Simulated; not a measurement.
# GeH3 (quartet): from Hartree-Fock to the top rungs, cc-pVDZ

How much of the correlation energy of GeH3 (quartet) does each wave-function method recover here?

The runs use an electronic-structure code, Gaussian basis; cc-pVDZ, core rule «outside noble gas», up to 14 orbitals frozen.

Plan: UHF; CCSD(T) on ROHF; CCSD(T) on UHF; BCCD(T) on ROHF; CISD; CCSDT(Q) on ROHF; CCSDT(Q) on UHF; CASSCF and MRCISD+Q, 7 electrons in 7 orbitals; CASSCF and NEVPT2, 7 electrons in 7 orbitals.

23 further runs of the same task are left out: 2 for a known fault of the program, 10 that didn't finish, 11 set aside as unsound or not needed.

**1. The system**

The geometry is a PBE0/def2-TZVP stationary point (not a proven minimum) of the parent state, kept for this charge and spin. No spin-orbit coupling is included. The filled d shell of Ge may be among the frozen orbitals whatever the setting's name suggests; the logs give the count.

4 atoms, charge 0, spin multiplicity 4.

Atoms are counted from 1 here; the program's logs count them from 0.

Bond lengths: Ge1–H2 1.539 Å, Ge1–H3 1.539 Å, Ge1–H4 1.539 Å. Angles: H2–Ge1–H3 111.2°, H2–Ge1–H4 111.2°, H3–Ge1–H4 111.2°.

Coordinates:

```xyz
4
GeH3
Ge    0.0000    0.0000   -0.0187
H     1.4650    0.0169    0.4526
H    -0.7483    1.2611    0.4484
H    -0.7191   -1.2778    0.4488
```

In the tables R marks a restricted open-shell determinant and U an unrestricted one; 'valence' is the active space of 7 electrons in 7 orbitals; energies count from the table's Hartree-Fock row.

**2. UHF**

in.yaml reads:

```yaml
crystal:
  periodic: [false, false, false]
  atoms:
    - {symbol: Ge, position_ang: [0.000034, -0.000003, -0.018730]}
    - {symbol: H, position_ang: [1.465006, 0.016889, 0.452573]}
    - {symbol: H, position_ang: [-0.748285, 1.261093, 0.448403]}
    - {symbol: H, position_ang: [-0.719150, -1.277779, 0.448837]}
basis:
  gaussian: {orbitals: cc-pVDZ}
magnetization: {spin_polarized: true, initial_magnetization: 3}
hamiltonian: {xc: hf}
output: {orbitals: {seedname: orbitals}}
```

On the command line:

```sh
> dft run in.yaml --threads 1 --pin off --events-out ev --progress --plain --max-ram 2393MiB
```

The log of the run:

```text
Functional definition: HF
  name "HF"
  cite "Fock, Z. Phys. 61, 126 (1930) doi:10.1007/BF01340294"
  parent pbe
  exchange = exact_x
  correlation = 0
455 factors; integrals over basis functions are off by at most 1.0e-3 eV
mean field evaluation 1: about -56509.3615 eV, gradient 8.2e0 eV
mean field evaluation 2: about -56509.3656 eV, gradient 8.2e0 eV
mean field evaluation 4: about -56510.4033 eV, gradient 1.5e0 eV
mean field evaluation 8: about -56510.6133 eV, gradient 3.0e-1 eV
mean field evaluation 16: about -56510.6259 eV, gradient 1.1e-2 eV
mean field evaluation 32: about -56510.6259 eV, gradient 2.7e-2 eV
mean field evaluation 64: about -56510.8481 eV, gradient 3.0e-1 eV
mean field evaluation 96: about -56507.6772 eV, gradient 1.2e1 eV
mean field evaluation 128: about -56510.7359 eV, gradient 1.5e0 eV
mean field evaluation 160: about -56510.2939 eV, gradient 1.1e0 eV
mean field evaluation 192: about -56510.6259 eV, gradient 1.7e-3 eV
mean field -56510.87237008 eV, -2076.7362551553 hartree, gradient 2.5e-5 eV, S^2 3.757260; 6 other end points of the search recorded, 0 dependent functions left out
reference -56510.87237008 eV, -2076.7362551553 hartree; 19, 16 occupied and 23, 26 virtual orbitals, 455 factors
Total energy: -56510.87237008 eV, -2076.7362551553 hartree
```

Wall time 14 s (1 thread of Intel Xeon at 2.50GHz, shared host).

From the report: ⟨S²⟩ of the determinant 3.757 (pure quartet: 3.75).

**3. CCSD(T) on ROHF**

in.yaml, as its differences from that of step 2:

```diff
@@ -9,4 +9,3 @@
   gaussian: {orbitals: cc-pVDZ}
-magnetization: {spin_polarized: true, initial_magnetization: 3}
-hamiltonian: {xc: hf}
-output: {orbitals: {seedname: orbitals}}
+magnetization: {spin_polarized: false, initial_magnetization: 3}
+correlation: {method: ccsd_t, electrons: outside_noble_gas}
```

The command is unchanged.

The log of the run, shortened:

```text
Functional definition: HF
  name "HF"
  cite "Fock, Z. Phys. 61, 126 (1930) doi:10.1007/BF01340294"
  parent pbe
[...]
455 factors; integrals over basis functions are off by at most 1.0e-3 eV
[...]
mean field -56510.79688617 eV, -2076.7334811728 hartree, gradient 1.9e-6 eV, S^2 3.750000; 23 other end points of the search recorded, 0 dependent functions left out
[...]
determinant -56510.79688617 eV, -2076.7334811728 hartree, with singles and doubles -56513.70812381 eV, -2076.8404671827 hartree
determinant -56510.46935906 eV, -2076.7214447736 hartree, with singles and doubles -56513.66245349 eV, -2076.8387888296 hartree
determinant -56509.90841354 eV, -2076.7008304059 hartree, with singles and doubles -56513.30812790 eV, -2076.8257676044 hartree
determinant -56509.89675097 eV, -2076.7004018145 hartree, with singles and doubles -56512.95778225 eV, -2076.8128926390 hartree
[...]
determinant -56510.79688617 eV, -2076.7334811728 hartree, with singles and doubles -56513.71484619 eV, -2076.8407142257 hartree
determinant -56510.46935906 eV, -2076.7214447736 hartree, with singles and doubles -56513.66751997 eV, -2076.8389750192 hartree
determinant -56509.90841354 eV, -2076.7008304059 hartree, with singles and doubles -56513.31408157 eV, -2076.8259863978 hartree
14 core orbitals not correlated: weight in the atoms' cores, before any rotation towards them, 0.999 or more for the frozen orbitals, at most 0.001 for the correlated occupied ones
reference -56510.79688617 eV, -2076.7334811728 hartree; 5, 2 occupied and 23, 26 virtual orbitals, 455 factors
second order -2.20627375 eV of doubles, -0.04150473 eV of singles
cycle   1  -2.91795487 eV  change    5.1e-6 eV  update   4.5e-6
cycle   2  -2.91795057 eV  change    4.3e-6 eV  update   3.0e-6
perturbative correction -0.09038178 eV, -0.0033214693 hartree
Total energy: -56513.80521853 eV, -2076.8440353479 hartree
```

Wall time 48 s (1 thread of Intel Xeon at 2.50GHz, shared host).

From the report: correlation -3.0083 eV; T1 0.037; largest double amplitude 0.08.

**4. CCSD(T) on UHF**

in.yaml, as its differences from that of step 3:

```diff
@@ -9,3 +9,3 @@
   gaussian: {orbitals: cc-pVDZ}
-magnetization: {spin_polarized: false, initial_magnetization: 3}
+magnetization: {spin_polarized: true, initial_magnetization: 3}
 correlation: {method: ccsd_t, electrons: outside_noble_gas}
```

The command is unchanged.

The log of the run, shortened:

```text
Functional definition: HF
  name "HF"
  cite "Fock, Z. Phys. 61, 126 (1930) doi:10.1007/BF01340294"
  parent pbe
[...]
455 factors; integrals over basis functions are off by at most 1.0e-3 eV
[...]
mean field -56510.87237008 eV, -2076.7362551553 hartree, gradient 2.8e-6 eV, S^2 3.757260; 25 other end points of the search recorded, 0 dependent functions left out
determinant -56510.87237008 eV, -2076.7362551553 hartree, with singles and doubles -56513.72015637 eV, -2076.8409093713 hartree
determinant -56510.62588209 eV, -2076.7271968887 hartree, with singles and doubles -56513.66881630 eV, -2076.8390226586 hartree
determinant -56510.37447151 eV, -2076.7179577204 hartree, with singles and doubles -56513.31263323 eV, -2076.8259331720 hartree
determinant -56510.02205325 eV, -2076.7050065884 hartree, with singles and doubles -56512.96689893 eV, -2076.8132276710 hartree
[...]
determinant -56509.54084824 eV, -2076.6873226302 hartree, with singles and doubles -56512.61653209 eV, -2076.8003519270 hartree
determinant -56510.87237008 eV, -2076.7362551553 hartree, with singles and doubles -56513.72550007 eV, -2076.8411057485 hartree
determinant -56510.62588209 eV, -2076.7271968887 hartree, with singles and doubles -56513.67384975 eV, -2076.8392076342 hartree
determinant -56510.37447151 eV, -2076.7179577204 hartree, with singles and doubles -56513.31877492 eV, -2076.8261588751 hartree
14 core orbitals not correlated: weight in the atoms' cores, before any rotation towards them, 0.999 or more for the frozen orbitals, at most 0.001 for the correlated occupied ones
reference -56510.87237008 eV, -2076.7362551553 hartree; 5, 2 occupied and 23, 26 virtual orbitals, 455 factors
second order -2.18158317 eV of doubles, -0.00000000 eV of singles
cycle   1  -2.85312559 eV  change    4.4e-6 eV  update   3.8e-6
perturbative correction -0.08890356 eV, -0.0032671455 hartree
Total energy: -56513.81439923 eV, -2076.8443727324 hartree
```

Run time: 18 s. Hardware: 1 thread of Intel Xeon at 2.50GHz, shared host.

From the report: ⟨S²⟩ of the determinant 3.757 (pure quartet: 3.75); correlation -2.9420 eV; T1 0.031; largest double amplitude 0.08.

**5. BCCD(T) on ROHF**

in.yaml, as its differences from that of step 4:

```diff
@@ -9,3 +9,3 @@
   gaussian: {orbitals: cc-pVDZ}
-magnetization: {spin_polarized: true, initial_magnetization: 3}
-correlation: {method: ccsd_t, electrons: outside_noble_gas}
+magnetization: {spin_polarized: false, initial_magnetization: 3}
+correlation: {method: bccd_t, electrons: outside_noble_gas}
```

The command is unchanged.

The log of the run, shortened:

```text
Functional definition: HF
  name "HF"
  cite "Fock, Z. Phys. 61, 126 (1930) doi:10.1007/BF01340294"
  parent pbe
[...]
455 factors; integrals over basis functions are off by at most 1.0e-3 eV
[...]
mean field -56510.79688617 eV, -2076.7334811728 hartree, gradient 1.9e-6 eV, S^2 3.750000; 23 other end points of the search recorded, 0 dependent functions left out
[...]
determinant -56510.79688617 eV, -2076.7334811728 hartree, with singles and doubles -56513.70812381 eV, -2076.8404671827 hartree
determinant -56510.46935906 eV, -2076.7214447736 hartree, with singles and doubles -56513.66245349 eV, -2076.8387888296 hartree
determinant -56509.90841354 eV, -2076.7008304059 hartree, with singles and doubles -56513.30812790 eV, -2076.8257676044 hartree
determinant -56509.89675097 eV, -2076.7004018145 hartree, with singles and doubles -56512.95778225 eV, -2076.8128926390 hartree
[...]
determinant -56510.79688617 eV, -2076.7334811728 hartree, with singles and doubles -56513.71484619 eV, -2076.8407142257 hartree
determinant -56510.46935906 eV, -2076.7214447736 hartree, with singles and doubles -56513.66751997 eV, -2076.8389750192 hartree
determinant -56509.90841354 eV, -2076.7008304059 hartree, with singles and doubles -56513.31408157 eV, -2076.8259863978 hartree
14 core orbitals not correlated: weight in the atoms' cores, before any rotation towards them, 0.999 or more for the frozen orbitals, at most 0.001 for the correlated occupied ones
reference -56510.79688617 eV, -2076.7334811728 hartree; 5, 2 occupied and 23, 26 virtual orbitals, 455 factors
second order -2.20627375 eV of doubles, -0.04150473 eV of singles
cycle   1  -2.91902311 eV  change   -1.1e-3 eV  update   9.9e-3
[...]
cycle  14  -2.91364226 eV  change   -1.8e-6 eV  update   2.3e-6
perturbative correction -0.09475139 eV, -0.0034820494 hartree
Total energy: -56513.80527981 eV, -2076.8440376001 hartree
```

Run time: 18 s. Hardware: 1 thread of Intel Xeon at 2.50GHz, shared host.

From the report: correlation -3.0084 eV; largest double amplitude 0.08.

**6. CISD**

in.yaml, as its differences from that of step 5:

```diff
@@ -10,2 +10,2 @@
 magnetization: {spin_polarized: false, initial_magnetization: 3}
-correlation: {method: bccd_t, electrons: outside_noble_gas}
+correlation: {active_space: {ras: {orbitals: [2, 3, 23], electrons: 7, max_holes: 2, max_particles: 2}, fixed_orbitals: true}}
```

The command is unchanged.

The log of the run, shortened:

```text
Functional definition: HF
  name "HF"
  cite "Fock, Z. Phys. 61, 126 (1930) doi:10.1007/BF01340294"
  parent pbe
[...]
455 factors; integrals over basis functions are off by at most 1.0e-3 eV
[...]
mean field -56510.79688617 eV, -2076.7334811728 hartree, gradient 1.9e-6 eV, S^2 3.750000; 17 other end points of the search recorded, 0 dependent functions left out
reference -56510.79688617 eV, -2076.7334811728 hartree; 19, 16 occupied and 23, 26 virtual orbitals, 455 factors
state -56513.64594934 eV, -2076.8381823131 hartree
Total energy: -56513.64594934 eV, -2076.8381823131 hartree
```

Run time: 11 s. Hardware: 1 thread of Intel Xeon at 2.50GHz, shared host.

From the report: 29,910 determinants.

(Continued in part 2 of 2.)
